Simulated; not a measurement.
# CHGeP+ (quartet): correlated methods under varied settings

Aim: run CHGeP+ (quartet) at one geometry under a spread of methods and options, and see what each costs and gives.

Computed with an electronic-structure code, Gaussian basis. Level: the settings change from run to run.

27 further runs of the same task are left out: 10 that didn't finish, 17 set aside as unsound or not needed.

**1. The system**

The geometry is a PBE0/def2-TZVP stationary point (not a proven minimum) of the parent state, kept for this charge and spin. No spin-orbit coupling is included. The filled d shell of Ge may be among the frozen orbitals whatever the setting's name suggests; the logs give the count.

4 atoms, charge 1, spin multiplicity 4.

Atoms are counted from 1 here; the program's logs count them from 0.

Bond lengths: Ge1–C2 1.826 Å, Ge1–H4 1.542 Å, C2–P3 1.569 Å. Angles: C2–Ge1–H4 121.3°, Ge1–C2–P3 172.7°.

**2. NEVPT2(5,7)/STO-3G**

Contents of in.yaml:

```yaml
crystal:
  periodic: [false, false, false]
  atoms:
    - {symbol: Ge, position_ang: [-0.000006, -0.362480, 1.077720]}
    - {symbol: C, position_ang: [0.000045, -0.223453, -0.743263]}
    - {symbol: P, position_ang: [-0.000013, -0.304738, -2.310287]}
    - {symbol: H, position_ang: [-0.000027, 0.890671, 1.975829]}
basis:
  gaussian: {orbitals: STO-3G}
total_charge: 1
magnetization: {spin_polarized: false, initial_magnetization: 3}
correlation: {method: sc_nevpt2, electrons: outside_noble_gas, active_space: {window: {electrons: 5, orbitals: 7}, states: [{multiplicity: 4, weights: [1, 1, 1]}]}}
output: {forces: true}
```

On the command line:

```bash
$ dft run in.yaml --threads 1 --pin off --events-out ev --progress --plain --max-ram 2393MiB
```

The log of the run (excerpt; [...] marks lines left out):

```text
Functional definition: HF
  name "HF"
  cite "Fock, Z. Phys. 61, 126 (1930) doi:10.1007/BF01340294"
  parent pbe
[...]
489 factors; integrals over basis functions are off by at most 3.7e-8 eV
[...]
mean field -66023.07471402 eV, -2426.3032436929 hartree, gradient 9.7e-7 eV, S^2 3.750000; 6 other end points of the search recorded, 0 dependent functions left out
reference -66023.07471402 eV, -2426.3032436929 hartree; 28, 25 occupied and 5, 8 virtual orbitals, 489 factors
state -66024.61836074 eV, -2426.3599716635 hartree
state -66024.50708919 eV, -2426.3558825094 hartree
state -66022.42689179 eV, -2426.2794366650 hartree
state -66024.61836074 eV, -2426.3599716635 hartree; corrected -66026.54410094 eV, -2426.4307413104 hartree
state -66024.50708919 eV, -2426.3558825094 hartree; corrected -66026.44682327 eV, -2426.4271664219 hartree
state -66022.42689179 eV, -2426.2794366650 hartree; corrected -66024.36702246 eV, -2426.3507351519 hartree
[...]
Total energy: -66025.78598222 eV, -2426.4028809614 hartree
Atom 0 at    -0.000006    -0.362480     1.077720 Å, force     0.000063     1.119797    -0.054362 eV/Å
Atom 1 at     0.000045    -0.223453    -0.743263 Å, force     0.000071     0.238444     7.540594 eV/Å
Atom 2 at    -0.000013    -0.304738    -2.310287 Å, force    -0.000164    -0.235685    -6.432237 eV/Å
Atom 3 at    -0.000027     0.890671     1.975829 Å, force     0.000030    -1.122557    -1.053995 eV/Å
Dipole moment:    -0.000003    -0.034888    -0.305473 e Å
```

It took 7.5 s on 1 thread of Arm Neoverse N1, shared host.

From the report: 245 determinants; active occupations (of the averaged states) 1.55, 1.31, 1.00, 0.70, 0.36, 0.08, 0.00.

**3. BCCD on UHF/cc-pVDZ**

Contents of in.yaml:

```yaml
crystal:
  periodic: [false, false, false]
  atoms:
    - {symbol: Ge, position_ang: [-0.000006, -0.362480, 1.077720]}
    - {symbol: C, position_ang: [0.000045, -0.223453, -0.743263]}
    - {symbol: P, position_ang: [-0.000013, -0.304738, -2.310287]}
    - {symbol: H, position_ang: [-0.000027, 0.890671, 1.975829]}
basis:
  gaussian: {orbitals: cc-pVDZ}
total_charge: 1
magnetization: {spin_polarized: true, initial_magnetization: 3}
correlation: {method: bccd, electrons: outside_noble_gas}
scf: {omitted_lower_state_checks: [cluster_reference]}
output: {forces: true}
```

Launched as before.

The log of the run (excerpt; [...] marks lines left out):

```text
Functional definition: HF
  name "HF"
  cite "Fock, Z. Phys. 61, 126 (1930) doi:10.1007/BF01340294"
  parent pbe
[...]
696 factors; integrals over basis functions are off by at most 1.2e-3 eV
[...]
mean field -66779.45570163 eV, -2454.0997322942 hartree, gradient 2.4e-6 eV, S^2 3.887062; 9 other end points of the search recorded, 0 dependent functions left out
20 core orbitals not correlated: weight in the atoms' cores, before any rotation towards them, 0.999 or more for the frozen orbitals, at most 0.001 for the correlated occupied ones
reference -66779.45570163 eV, -2454.0997322942 hartree; 8, 5 occupied and 36, 39 virtual orbitals, 696 factors
second order -6.51536633 eV of doubles, -0.00000000 eV of singles
cycle   1  -7.24406136 eV  change   -7.3e-1 eV  update   9.6e-2
[...]
cycle   9  -7.69964980 eV  change   -2.7e-8 eV  update   3.1e-8
[...]
Total energy: -66787.15535143 eV, -2454.3826892054 hartree
Atom 0 at    -0.000006    -0.362480     1.077720 Å, force     0.000007    -0.236173     1.935678 eV/Å
Atom 1 at     0.000045    -0.223453    -0.743263 Å, force     0.000095     0.399227     3.527358 eV/Å
Atom 2 at    -0.000013    -0.304738    -2.310287 Å, force    -0.000113    -0.232449    -5.419476 eV/Å
Atom 3 at    -0.000027     0.890671     1.975829 Å, force     0.000011     0.069395    -0.043560 eV/Å
Dipole moment:    -0.000006     0.025584    -0.300861 e Å
Checks for a lower state left out: cluster_reference
```

It took 43 s on 1 thread of Arm Neoverse N1, shared host; peak memory 0.31 GiB.

From the report: ⟨S²⟩ of the determinant 3.887 (pure quartet: 3.75); correlation -7.6996 eV; largest double amplitude 0.08.

**4. CCSD/cc-pVDZ**

in.yaml, as its differences from that of step 3:

```diff
@@ -10,5 +10,6 @@
 total_charge: 1
-magnetization: {spin_polarized: true, initial_magnetization: 3}
-correlation: {method: bccd, electrons: outside_noble_gas}
-scf: {omitted_lower_state_checks: [cluster_reference]}
-output: {forces: true}
+magnetization: {spin_polarized: false, initial_magnetization: 3}
+hamiltonian: {xc: {name: B3LYP}}
+correlation: {method: ccsd, electrons: outside_noble_gas}
+accuracy: high
+scf: {lower_state_search: off}
```

Same command.

The log of the run (excerpt; [...] marks lines left out):

```text
Functional definition: B3LYP
  name "B3LYP"
  cite "Stephens, Devlin, Chabalowski & Frisch, J. Phys. Chem. 98, 11623 (1994) doi:10.1021/j100096a001"
  cite "Becke, Phys. Rev. A 38, 3098 (1988) doi:10.1103/PhysRevA.38.3098"
  cite "Lee, Yang & Parr, Phys. Rev. B 37, 785 (1988) doi:10.1103/PhysRevB.37.785"
  cite "Vosko, Wilk & Nusair, Can. J. Phys. 58, 1200 (1980) doi:10.1139/p80-159"
[...]
1300 factors; integrals over basis functions are off by at most 4.4e-9 eV
[...]
mean field -66847.51973391 eV, -2456.6010393450 hartree, gradient 3.4e-8 eV, S^2 3.750000; 0 other end points of the search recorded, 0 dependent functions left out
20 core orbitals not correlated: weight in the atoms' cores, before any rotation towards them, 0.998 or more for the frozen orbitals, at most 0.001 for the correlated occupied ones
reference -66778.47641516 eV, -2454.0637441800 hartree; 8, 5 occupied and 36, 39 virtual orbitals, 1300 factors
second order -7.32948542 eV of doubles, -0.44893181 eV of singles
cycle   1  -8.06439353 eV  change   -2.9e-1 eV  update   8.3e-2
[...]
cycle  39  -8.42787078 eV  change  -2.3e-10 eV  update  9.5e-10
Total energy: -66786.90428593 eV, -2454.3734627183 hartree
Checks for a lower state left out: stability, starts, cluster_reference, orbital_swaps, neighbouring_geometries, increment
```

Wall time 28 s (1 thread of Arm Neoverse N1, shared host).

From the report: correlation -8.4279 eV; T1 0.026; largest double amplitude 0.08. The orbitals are Kohn-Sham ones, so correlation energy and T1 don't compare with those on Hartree-Fock orbitals.

**5. MP2 on ROHF/cc-pVDZ**

in.yaml, as its differences from that of step 4:

```diff
@@ -11,5 +11,2 @@
 magnetization: {spin_polarized: false, initial_magnetization: 3}
-hamiltonian: {xc: {name: B3LYP}}
-correlation: {method: ccsd, electrons: outside_noble_gas}
-accuracy: high
-scf: {lower_state_search: off}
+correlation: {method: mp2, electrons: outside_noble_gas}
```

Launched as before.

The log of the run (excerpt; [...] marks lines left out):

```text
Functional definition: HF
  name "HF"
  cite "Fock, Z. Phys. 61, 126 (1930) doi:10.1007/BF01340294"
  parent pbe
[...]
696 factors; integrals over basis functions are off by at most 1.2e-3 eV
[...]
mean field -66779.22469689 eV, -2454.0912430264 hartree, gradient 4.8e-6 eV, S^2 3.750000; 9 other end points of the search recorded, 0 dependent functions left out
[...]
20 core orbitals not correlated: weight in the atoms' cores, before any rotation towards them, 0.999 or more for the frozen orbitals, at most 0.001 for the correlated occupied ones
reference -66779.22469689 eV, -2454.0912430264 hartree; 8, 5 occupied and 36, 39 virtual orbitals, 696 factors
second order -6.81448497 eV of doubles, -0.09825655 eV of singles
Total energy: -66786.13743841 eV, -2454.3452815916 hartree
```

Wall time 22 s (1 thread of Arm Neoverse N1, shared host).

**6. All runs side by side**

Where basis and cores are those of an earlier RCCSDT(Q)/cc-pVDZ run (-66787.6085 eV), and the state is the same kind, the miss against it is given.

```csv
level,correlated,functions,energy (eV),from RCCSDT(Q) (meV),time
"NEVPT2(5,7)/STO-3G (mean of several states)",outside noble gas,33,-66025.7860,,7.5 s
BCCD on UHF/cc-pVDZ,outside noble gas,64,-66787.1554,453.1,43 s
CCSD/cc-pVDZ (on B3LYP orbitals),outside noble gas,64,-66786.9043,704.2,28 s
MP2 on ROHF/cc-pVDZ,outside noble gas,64,-66786.1374,1471.0,22 s
```

**7. Outcome**

| quantity | value |
| --- | --- |
| runs | 4 |
| quickest | NEVPT2(5,7)/STO-3G (mean of several states), 7.5 s |
| slowest | BCCD on UHF/cc-pVDZ, 43 s |

Total energies in different bases, with other cores or another treatment of relativity can't be set against each other. BCCD on UHF/cc-pVDZ took 6 times as long as NEVPT2(5,7)/STO-3G (mean of several states); the jobs differ in more than the method. Among the correlated runs with a miss given, it spans +453 to +1471 meV. Cores frozen from Kohn-Sham orbitals shift the total energy.
